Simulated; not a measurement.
# GeOF (doublet): wB97M-V, B2PLYP, RPA-PBE over vertical spin and charge gaps and displaced geometries, cc-pVDZ

How well do these functionals follow the top wave-function level for GeOF (doublet) over vertical spin and charge gaps and displaced geometries?

Method: cc-pVDZ, all electrons in the functionals, frozen cores in the correlation of double hybrids and RPA; program: unnamed code, Gaussian basis.

To be run: wB97M-V, B2PLYP, RPA-PBE, at charge 0, doublet; charge 0, quartet; charge 1, singlet; charge 1, triplet; displaced geometry v1; displaced geometry v2.

25 further runs of the same task are left out: 2 for a known fault of the program, 12 that didn't finish, 11 set aside as unsound or not needed.

## 1. The geometry

The geometry is a PBE0/def2-TZVP stationary point (not a proven minimum). No spin-orbit coupling is included. The filled d shell of Ge may be among the frozen orbitals whatever the setting's name suggests; the logs give the count.

3 atoms, charge 0, spin multiplicity 2.

Atoms are counted from 1 here; the program's logs count them from 0.

Bond lengths: F1–Ge3 1.740 Å, O2–Ge3 1.672 Å. Angles: F1–Ge3–O2 117.1°.

As a file:

```xyz
3

F     0.00000    0.53489    1.46766
O     0.00000    0.66704   -1.44026
Ge    0.00000   -0.28682   -0.06663
```

No dispersion term is added; wB97M-V holds VV10 nonlocal correlation.

The geometry shown and the zero of energy belong to the point charge 0, doublet. The yardstick, UCCSD(T), and other wave-function levels (R restricted, U unrestricted, valence and pair active spaces) come from earlier runs.

## 2. wB97M-V, charge 0, doublet

Contents of in.yaml:

```yaml
crystal:
  periodic: [false, false, false]
  atoms:
    - {symbol: F, position_ang: [0.000000, 0.534894, 1.467658]}
    - {symbol: O, position_ang: [0.000000, 0.667041, -1.440265]}
    - {symbol: Ge, position_ang: [0.000000, -0.286817, -0.066627]}
basis:
  gaussian: {orbitals: cc-pVDZ}
magnetization: {spin_polarized: true, initial_magnetization: 1}
hamiltonian: {xc: {name: wB97M-V}}
output: {orbitals: {seedname: orbitals}}
```

The run is started by

```bash
$ dft run in.yaml --threads 1 --pin off --events-out ev --progress --plain --max-ram 2393MiB
```

Output (excerpt; [...] marks lines left out):

```text
Functional definition: wB97M-V
  name "wB97M-V"
  cite "Mardirossian & Head-Gordon, J. Chem. Phys. 144, 214110 (2016) doi:10.1063/1.4952647"
  cite "Becke, J. Chem. Phys. 107, 8554 (1997) doi:10.1063/1.475007"
  cite "Vydrov & Van Voorhis, J. Chem. Phys. 133, 244103 (2010) doi:10.1063/1.3521275"
  # Of w^i u^j: cxij and so on, Table III.
[...]
  gx(w, u) = 1 - cx + cx01*u + cx10*w
  gss(w, u) = css00 + css04*u^4 + css10*w + css20*w^2 + css43*w^4*u^3
  gos(w, u) = cos00 + cos10*w + (cos20 + cos21*u)*w^2 + (cos60 + cos61*u)*w^6
[...]
      + integral(e_c_pw_mod_opposite_spin*gos(b97_w_opposite, b97_u_opposite)) + vv10(b, c)
588 factors; integrals over basis functions are off by at most 5.8e-4 eV
126 factors; integrals over basis functions are off by at most 2.3e-6 eV
[...]
mean field -61276.36683200 eV, -2251.8649464627 hartree, gradient 3.7e-5 eV, S^2 0.763130; 3 other end points of the search recorded, 0 dependent functions left out
reference -61276.36686111 eV, -2251.8649475326 hartree; 25, 24 occupied and 30, 31 virtual orbitals, 588 factors
Total energy: -61276.36686111 eV, -2251.8649475326 hartree
```

Run time: 24 s. Hardware: 1 thread of Arm Neoverse N1, shared host.

From the report: ⟨S²⟩ of the determinant 0.763 (pure doublet: 0.75).

## 3. wB97M-V, charge 0, quartet

Changes to in.yaml since step 2:

```diff
@@ -8,3 +8,3 @@
   gaussian: {orbitals: cc-pVDZ}
-magnetization: {spin_polarized: true, initial_magnetization: 1}
+magnetization: {spin_polarized: true, initial_magnetization: 3}
 hamiltonian: {xc: {name: wB97M-V}}
```

Launched as before.

Output (excerpt; [...] marks lines left out):

```text
Functional definition: wB97M-V
  name "wB97M-V"
  cite "Mardirossian & Head-Gordon, J. Chem. Phys. 144, 214110 (2016) doi:10.1063/1.4952647"
  cite "Becke, J. Chem. Phys. 107, 8554 (1997) doi:10.1063/1.475007"
  cite "Vydrov & Van Voorhis, J. Chem. Phys. 133, 244103 (2010) doi:10.1063/1.3521275"
  # Of w^i u^j: cxij and so on, Table III.
[...]
  gx(w, u) = 1 - cx + cx01*u + cx10*w
  gss(w, u) = css00 + css04*u^4 + css10*w + css20*w^2 + css43*w^4*u^3
  gos(w, u) = cos00 + cos10*w + (cos20 + cos21*u)*w^2 + (cos60 + cos61*u)*w^6
[...]
      + integral(e_c_pw_mod_opposite_spin*gos(b97_w_opposite, b97_u_opposite)) + vv10(b, c)
588 factors; integrals over basis functions are off by at most 5.8e-4 eV
126 factors; integrals over basis functions are off by at most 2.3e-6 eV
[...]
mean field -61272.39083538 eV, -2251.7188312820 hartree, gradient 1.5e-6 eV, S^2 3.756074; 2 other end points of the search recorded, 0 dependent functions left out
reference -61272.39086398 eV, -2251.7188323332 hartree; 26, 23 occupied and 29, 32 virtual orbitals, 588 factors
Total energy: -61272.39086398 eV, -2251.7188323332 hartree
```

Run time: 51 s. Hardware: 1 thread of Arm Neoverse N1, shared host; peak memory 0.25 GiB.

From the report: ⟨S²⟩ of the determinant 3.756 (pure quartet: 3.75).

From charge 0, doublet: +383.6 kJ/mol.

## 4. wB97M-V, charge 1, singlet

Changes to in.yaml since step 3:

```diff
@@ -8,3 +8,4 @@
   gaussian: {orbitals: cc-pVDZ}
-magnetization: {spin_polarized: true, initial_magnetization: 3}
+total_charge: 1
+magnetization: {spin_polarized: true, initial_magnetization: 0}
 hamiltonian: {xc: {name: wB97M-V}}
```

Same command.

Output (excerpt; [...] marks lines left out):

```text
Functional definition: wB97M-V
  name "wB97M-V"
  cite "Mardirossian & Head-Gordon, J. Chem. Phys. 144, 214110 (2016) doi:10.1063/1.4952647"
  cite "Becke, J. Chem. Phys. 107, 8554 (1997) doi:10.1063/1.475007"
  cite "Vydrov & Van Voorhis, J. Chem. Phys. 133, 244103 (2010) doi:10.1063/1.3521275"
  # Of w^i u^j: cxij and so on, Table III.
[...]
  gx(w, u) = 1 - cx + cx01*u + cx10*w
  gss(w, u) = css00 + css04*u^4 + css10*w + css20*w^2 + css43*w^4*u^3
  gos(w, u) = cos00 + cos10*w + (cos20 + cos21*u)*w^2 + (cos60 + cos61*u)*w^6
[...]
      + integral(e_c_pw_mod_opposite_spin*gos(b97_w_opposite, b97_u_opposite)) + vv10(b, c)
587 factors; integrals over basis functions are off by at most 5.8e-4 eV
126 factors; integrals over basis functions are off by at most 2.3e-6 eV
[...]
mean field -61265.39332969 eV, -2251.4616776911 hartree, gradient 1.2e-5 eV, S^2 0.691405; 7 other end points of the search recorded, 0 dependent functions left out
reference -61265.39335843 eV, -2251.4616787471 hartree; 24, 24 occupied and 31, 31 virtual orbitals, 587 factors
Total energy: -61265.39335843 eV, -2251.4616787471 hartree
```

It took 67 s on 1 thread of Arm Neoverse N1, shared host.

From the report: ⟨S²⟩ of the determinant 0.691 (pure singlet: 0.00). The determinant is far from a pure spin state, so its energy mixes those of several spin states (harmless only where they are near-degenerate, as at dissociation).

From charge 0, doublet: +1058.8 kJ/mol.

## 5. wB97M-V, charge 1, triplet

Changes to in.yaml since step 4:

```diff
@@ -9,4 +9,4 @@
 total_charge: 1
-magnetization: {spin_polarized: true, initial_magnetization: 0}
+magnetization: {spin_polarized: true, initial_magnetization: 2}
 hamiltonian: {xc: {name: wB97M-V}}
-output: {orbitals: {seedname: orbitals}}
+output: {forces: true, orbitals: {seedname: orbitals}}
```

Launched as before.

Output (excerpt; [...] marks lines left out):

```text
Functional definition: wB97M-V
  name "wB97M-V"
  cite "Mardirossian & Head-Gordon, J. Chem. Phys. 144, 214110 (2016) doi:10.1063/1.4952647"
  cite "Becke, J. Chem. Phys. 107, 8554 (1997) doi:10.1063/1.475007"
  cite "Vydrov & Van Voorhis, J. Chem. Phys. 133, 244103 (2010) doi:10.1063/1.3521275"
  # Of w^i u^j: cxij and so on, Table III.
[...]
  gx(w, u) = 1 - cx + cx01*u + cx10*w
  gss(w, u) = css00 + css04*u^4 + css10*w + css20*w^2 + css43*w^4*u^3
  gos(w, u) = cos00 + cos10*w + (cos20 + cos21*u)*w^2 + (cos60 + cos61*u)*w^6
[...]
      + integral(e_c_pw_mod_opposite_spin*gos(b97_w_opposite, b97_u_opposite)) + vv10(b, c)
587 factors; integrals over basis functions are off by at most 5.8e-4 eV
126 factors; integrals over basis functions are off by at most 2.3e-6 eV
[...]
mean field -61265.19662526 eV, -2251.4544489365 hartree, gradient 4.8e-6 eV, S^2 2.010179; 1 other end points of the search recorded, 0 dependent functions left out
[...]
reference -61265.19665352 eV, -2251.4544499751 hartree; 25, 23 occupied and 30, 32 virtual orbitals, 587 factors
Total energy: -61265.19665352 eV, -2251.4544499751 hartree
Atom 0 at     0.000000     0.534894     1.467658 Å, force     0.000000    -0.303761    -0.943131 eV/Å
Atom 1 at     0.000000     0.667041    -1.440265 Å, force    -0.000000     2.705970    -3.572962 eV/Å
Atom 2 at     0.000000    -0.286817    -0.066627 Å, force    -0.000000    -2.402209     4.516093 eV/Å
Dipole moment:     0.000000    -0.465605    -0.288279 e Å
```

Wall time 29 s (1 thread of Arm Neoverse N1, shared host).

From the report: ⟨S²⟩ of the determinant 2.010 (pure triplet: 2.00).

From charge 0, doublet: +1077.8 kJ/mol.

## 6. wB97M-V, displaced geometry v1

Contents of in.yaml:

```yaml
crystal:
  periodic: [false, false, false]
  atoms:
    - {symbol: F, position_ang: [-0.031683, 0.508162, 1.505600]}
    - {symbol: O, position_ang: [-0.032516, 0.624166, -1.413476]}
    - {symbol: Ge, position_ang: [0.015448, -0.270382, -0.082451]}
basis:
  gaussian: {orbitals: cc-pVDZ}
magnetization: {spin_polarized: true, initial_magnetization: 1}
hamiltonian: {xc: {name: wB97M-V}}
output: {orbitals: {seedname: orbitals}}
```

Launched as before.

Output (excerpt; [...] marks lines left out):

```text
Functional definition: wB97M-V
  name "wB97M-V"
  cite "Mardirossian & Head-Gordon, J. Chem. Phys. 144, 214110 (2016) doi:10.1063/1.4952647"
  cite "Becke, J. Chem. Phys. 107, 8554 (1997) doi:10.1063/1.475007"
  cite "Vydrov & Van Voorhis, J. Chem. Phys. 133, 244103 (2010) doi:10.1063/1.3521275"
  # Of w^i u^j: cxij and so on, Table III.
[...]
  gx(w, u) = 1 - cx + cx01*u + cx10*w
  gss(w, u) = css00 + css04*u^4 + css10*w + css20*w^2 + css43*w^4*u^3
  gos(w, u) = cos00 + cos10*w + (cos20 + cos21*u)*w^2 + (cos60 + cos61*u)*w^6
[...]
      + integral(e_c_pw_mod_opposite_spin*gos(b97_w_opposite, b97_u_opposite)) + vv10(b, c)
591 factors; integrals over basis functions are off by at most 5.7e-4 eV
126 factors; integrals over basis functions are off by at most 2.4e-6 eV
[...]
mean field -61276.25642407 eV, -2251.8608890460 hartree, gradient 6.1e-5 eV, S^2 0.759718; 2 other end points of the search recorded, 0 dependent functions left out
reference -61276.25645333 eV, -2251.8608901215 hartree; 25, 24 occupied and 30, 31 virtual orbitals, 591 factors
Total energy: -61276.25645333 eV, -2251.8608901215 hartree
```

Wall time 22 s (1 thread of Arm Neoverse N1, shared host).

From the report: ⟨S²⟩ of the determinant 0.760 (pure doublet: 0.75).

From charge 0, doublet: +10.7 kJ/mol.

## 7. wB97M-V, displaced geometry v2

Contents of in.yaml:

```yaml
crystal:
  periodic: [false, false, false]
  atoms:
    - {symbol: F, position_ang: [0.084066, 0.549880, 1.463631]}
    - {symbol: O, position_ang: [-0.080809, 0.690400, -1.432698]}
    - {symbol: Ge, position_ang: [-0.004188, -0.295881, -0.067240]}
basis:
  gaussian: {orbitals: cc-pVDZ}
magnetization: {spin_polarized: true, initial_magnetization: 1}
hamiltonian: {xc: {name: wB97M-V}}
output: {orbitals: {seedname: orbitals}}
```

Launched as before.

Output (excerpt; [...] marks lines left out):

```text
Functional definition: wB97M-V
  name "wB97M-V"
  cite "Mardirossian & Head-Gordon, J. Chem. Phys. 144, 214110 (2016) doi:10.1063/1.4952647"
  cite "Becke, J. Chem. Phys. 107, 8554 (1997) doi:10.1063/1.475007"
  cite "Vydrov & Van Voorhis, J. Chem. Phys. 133, 244103 (2010) doi:10.1063/1.3521275"
  # Of w^i u^j: cxij and so on, Table III.
[...]
  gx(w, u) = 1 - cx + cx01*u + cx10*w
  gss(w, u) = css00 + css04*u^4 + css10*w + css20*w^2 + css43*w^4*u^3
  gos(w, u) = cos00 + cos10*w + (cos20 + cos21*u)*w^2 + (cos60 + cos61*u)*w^6
[...]
      + integral(e_c_pw_mod_opposite_spin*gos(b97_w_opposite, b97_u_opposite)) + vv10(b, c)
588 factors; integrals over basis functions are off by at most 5.9e-4 eV
126 factors; integrals over basis functions are off by at most 2.4e-6 eV
[...]
mean field -61276.37877724 eV, -2251.8653854421 hartree, gradient 4.5e-5 eV, S^2 0.764065; 4 other end points of the search recorded, 0 dependent functions left out
reference -61276.37880629 eV, -2251.8653865098 hartree; 25, 24 occupied and 30, 31 virtual orbitals, 588 factors
Total energy: -61276.37880629 eV, -2251.8653865098 hartree
```

Run time: 24 s. Hardware: 1 thread of Arm Neoverse N1, shared host.

From the report: ⟨S²⟩ of the determinant 0.764 (pure doublet: 0.75).

From charge 0, doublet: -1.2 kJ/mol.

## 8. B2PLYP, charge 0, doublet

Contents of in.yaml:

```yaml
crystal:
  periodic: [false, false, false]
  atoms:
    - {symbol: F, position_ang: [0.000000, 0.534894, 1.467658]}
    - {symbol: O, position_ang: [0.000000, 0.667041, -1.440265]}
    - {symbol: Ge, position_ang: [0.000000, -0.286817, -0.066627]}
basis:
  gaussian: {orbitals: cc-pVDZ}
magnetization: {spin_polarized: true, initial_magnetization: 1}
hamiltonian: {xc: {name: B2PLYP}}
correlation: {electrons: outside_noble_gas}
```

Same command.

Output (excerpt; [...] marks lines left out):

```text
Functional definition: B2PLYP
  name "B2PLYP"
  cite "Grimme, J. Chem. Phys. 124, 034108 (2006) doi:10.1063/1.2148954"
  cite "Becke, Phys. Rev. A 38, 3098 (1988) doi:10.1103/PhysRevA.38.3098"
  cite "Lee, Yang & Parr, Phys. Rev. B 37, 785 (1988) doi:10.1103/PhysRevB.37.785"
[...]
588 factors; integrals over basis functions are off by at most 5.8e-4 eV
[...]
mean field -61261.76216461 eV, -2251.3282348358 hartree, gradient 5.0e-6 eV, S^2 0.773077; 6 other end points of the search recorded, 0 dependent functions left out
16 core orbitals not correlated: weight in the atoms' cores, before any rotation towards them, 0.936 or more for the frozen orbitals, at most 0.067 for the correlated occupied ones
reference -61261.76226706 eV, -2251.3282386006 hartree; 9, 8 occupied and 30, 31 virtual orbitals, 588 factors
second order -14.74466603 eV of doubles, -0.00000000 eV of singles
Total energy: -61265.74332689 eV, -2251.4745398508 hartree
```

It took 14 s on 1 thread of Arm Neoverse N1, shared host.

From the report: ⟨S²⟩ of the determinant 0.773 (pure doublet: 0.75).

## 9. B2PLYP, charge 0, quartet

Changes to in.yaml since step 8:

```diff
@@ -8,3 +8,3 @@
   gaussian: {orbitals: cc-pVDZ}
-magnetization: {spin_polarized: true, initial_magnetization: 1}
+magnetization: {spin_polarized: true, initial_magnetization: 3}
 hamiltonian: {xc: {name: B2PLYP}}
```

The command is unchanged.

Output (excerpt; [...] marks lines left out):

```text
Functional definition: B2PLYP
  name "B2PLYP"
  cite "Grimme, J. Chem. Phys. 124, 034108 (2006) doi:10.1063/1.2148954"
  cite "Becke, Phys. Rev. A 38, 3098 (1988) doi:10.1103/PhysRevA.38.3098"
  cite "Lee, Yang & Parr, Phys. Rev. B 37, 785 (1988) doi:10.1103/PhysRevB.37.785"
[...]
588 factors; integrals over basis functions are off by at most 5.8e-4 eV
[...]
mean field -61258.36713409 eV, -2251.2034697653 hartree, gradient 1.2e-6 eV, S^2 3.759371; 3 other end points of the search recorded, 0 dependent functions left out
16 core orbitals not correlated: weight in the atoms' cores, before any rotation towards them, 0.953 or more for the frozen orbitals, at most 0.062 for the correlated occupied ones
reference -61258.36724076 eV, -2251.2034736854 hartree; 10, 7 occupied and 29, 32 virtual orbitals, 588 factors
second order -12.63720348 eV of doubles, -0.00000000 eV of singles
Total energy: -61261.77928570 eV, -2251.3288640242 hartree
```

It took 16 s on 1 thread of Arm Neoverse N1, shared host.

From the report: ⟨S²⟩ of the determinant 3.759 (pure quartet: 3.75).

From charge 0, doublet: +382.5 kJ/mol.

## 10. B2PLYP, charge 1, singlet

Changes to in.yaml since step 9:

```diff
@@ -8,3 +8,4 @@
   gaussian: {orbitals: cc-pVDZ}
-magnetization: {spin_polarized: true, initial_magnetization: 3}
+total_charge: 1
+magnetization: {spin_polarized: true, initial_magnetization: 0}
 hamiltonian: {xc: {name: B2PLYP}}
```

Launched as before.

Output (excerpt; [...] marks lines left out):

```text
Functional definition: B2PLYP
  name "B2PLYP"
  cite "Grimme, J. Chem. Phys. 124, 034108 (2006) doi:10.1063/1.2148954"
  cite "Becke, Phys. Rev. A 38, 3098 (1988) doi:10.1103/PhysRevA.38.3098"
  cite "Lee, Yang & Parr, Phys. Rev. B 37, 785 (1988) doi:10.1103/PhysRevB.37.785"
[...]
587 factors; integrals over basis functions are off by at most 5.8e-4 eV
[...]
mean field -61251.15607805 eV, -2250.9384683435 hartree, gradient 4.3e-6 eV, S^2 0.868302; 8 other end points of the search recorded, 0 dependent functions left out
16 core orbitals not correlated: weight in the atoms' cores, before any rotation towards them, 0.970 or more for the frozen orbitals, at most 0.034 for the correlated occupied ones
reference -61251.15617666 eV, -2250.9384719673 hartree; 8, 8 occupied and 31, 31 virtual orbitals, 587 factors
second order -13.66872205 eV of doubles, -0.00000000 eV of singles
Total energy: -61254.84673161 eV, -2251.0740973604 hartree
```

It took 22 s on 1 thread of Arm Neoverse N1, shared host.

From the report: ⟨S²⟩ of the determinant 0.868 (pure singlet: 0.00). The determinant is far from a pure spin state, so its energy mixes those of several spin states (harmless only where they are near-degenerate, as at dissociation).

From charge 0, doublet: +1051.4 kJ/mol.

## 11. B2PLYP, charge 1, triplet

Changes to in.yaml since step 10:

```diff
@@ -9,3 +9,3 @@
 total_charge: 1
-magnetization: {spin_polarized: true, initial_magnetization: 0}
+magnetization: {spin_polarized: true, initial_magnetization: 2}
 hamiltonian: {xc: {name: B2PLYP}}
```

Launched as before.

Output (excerpt; [...] marks lines left out):

```text
Functional definition: B2PLYP
  name "B2PLYP"
  cite "Grimme, J. Chem. Phys. 124, 034108 (2006) doi:10.1063/1.2148954"
  cite "Becke, Phys. Rev. A 38, 3098 (1988) doi:10.1103/PhysRevA.38.3098"
  cite "Lee, Yang & Parr, Phys. Rev. B 37, 785 (1988) doi:10.1103/PhysRevB.37.785"
[...]
587 factors; integrals over basis functions are off by at most 5.8e-4 eV
[...]
mean field -61251.07360192 eV, -2250.9354374015 hartree, gradient 5.2e-6 eV, S^2 2.015295; 4 other end points of the search recorded, 0 dependent functions left out
16 core orbitals not correlated: weight in the atoms' cores, before any rotation towards them, 0.969 or more for the frozen orbitals, at most 0.032 for the correlated occupied ones
reference -61251.07370042 eV, -2250.9354410216 hartree; 9, 7 occupied and 30, 32 virtual orbitals, 587 factors
second order -13.25387234 eV of doubles, -0.00000000 eV of singles
Total energy: -61254.65224595 eV, -2251.0669501442 hartree
```

Wall time 14 s (1 thread of Arm Neoverse N1, shared host).

From the report: ⟨S²⟩ of the determinant 2.015 (pure triplet: 2.00).

From charge 0, doublet: +1070.1 kJ/mol.

## 12. B2PLYP, displaced geometry v1

Contents of in.yaml:

```yaml
crystal:
  periodic: [false, false, false]
  atoms:
    - {symbol: F, position_ang: [-0.031683, 0.508162, 1.505600]}
    - {symbol: O, position_ang: [-0.032516, 0.624166, -1.413476]}
    - {symbol: Ge, position_ang: [0.015448, -0.270382, -0.082451]}
basis:
  gaussian: {orbitals: cc-pVDZ}
magnetization: {spin_polarized: true, initial_magnetization: 1}
hamiltonian: {xc: {name: B2PLYP}}
correlation: {electrons: outside_noble_gas}
```

Same command.

Output (excerpt; [...] marks lines left out):

```text
Functional definition: B2PLYP
  name "B2PLYP"
  cite "Grimme, J. Chem. Phys. 124, 034108 (2006) doi:10.1063/1.2148954"
  cite "Becke, Phys. Rev. A 38, 3098 (1988) doi:10.1103/PhysRevA.38.3098"
  cite "Lee, Yang & Parr, Phys. Rev. B 37, 785 (1988) doi:10.1103/PhysRevB.37.785"
[...]
591 factors; integrals over basis functions are off by at most 5.7e-4 eV
[...]
mean field -61261.56750053 eV, -2251.3210810626 hartree, gradient 3.4e-6 eV, S^2 0.771073; 6 other end points of the search recorded, 0 dependent functions left out
16 core orbitals not correlated: weight in the atoms' cores, before any rotation towards them, 0.947 or more for the frozen orbitals, at most 0.051 for the correlated occupied ones
reference -61261.56760452 eV, -2251.3210848843 hartree; 9, 8 occupied and 30, 31 virtual orbitals, 591 factors
second order -15.27896990 eV of doubles, -0.00000000 eV of singles
Total energy: -61265.69292640 eV, -2251.4726876669 hartree
```

Run time: 11 s. Hardware: 1 thread of Arm Neoverse N1, shared host.

From the report: ⟨S²⟩ of the determinant 0.771 (pure doublet: 0.75).

From charge 0, doublet: +4.9 kJ/mol.

## 13. B2PLYP, displaced geometry v2

Contents of in.yaml:

```yaml
crystal:
  periodic: [false, false, false]
  atoms:
    - {symbol: F, position_ang: [0.084066, 0.549880, 1.463631]}
    - {symbol: O, position_ang: [-0.080809, 0.690400, -1.432698]}
    - {symbol: Ge, position_ang: [-0.004188, -0.295881, -0.067240]}
basis:
  gaussian: {orbitals: cc-pVDZ}
magnetization: {spin_polarized: true, initial_magnetization: 1}
hamiltonian: {xc: {name: B2PLYP}}
correlation: {electrons: outside_noble_gas}
```

Same command.

Output (excerpt; [...] marks lines left out):

```text
Functional definition: B2PLYP
  name "B2PLYP"
  cite "Grimme, J. Chem. Phys. 124, 034108 (2006) doi:10.1063/1.2148954"
  cite "Becke, Phys. Rev. A 38, 3098 (1988) doi:10.1103/PhysRevA.38.3098"
  cite "Lee, Yang & Parr, Phys. Rev. B 37, 785 (1988) doi:10.1103/PhysRevB.37.785"
[...]
588 factors; integrals over basis functions are off by at most 5.9e-4 eV
[...]
mean field -61261.80401240 eV, -2251.3297727135 hartree, gradient 7.3e-6 eV, S^2 0.772306; 6 other end points of the search recorded, 0 dependent functions left out
16 core orbitals not correlated: weight in the atoms' cores, before any rotation towards them, 0.944 or more for the frozen orbitals, at most 0.059 for the correlated occupied ones
reference -61261.80411438 eV, -2251.3297764613 hartree; 9, 8 occupied and 30, 31 virtual orbitals, 588 factors
second order -14.57106697 eV of doubles, -0.00000000 eV of singles
Total energy: -61265.73830246 eV, -2251.4743552066 hartree
```

Wall time 16 s (1 thread of Arm Neoverse N1, shared host).

From the report: ⟨S²⟩ of the determinant 0.772 (pure doublet: 0.75).

From charge 0, doublet: +0.5 kJ/mol.

[end of part 1 of 2]
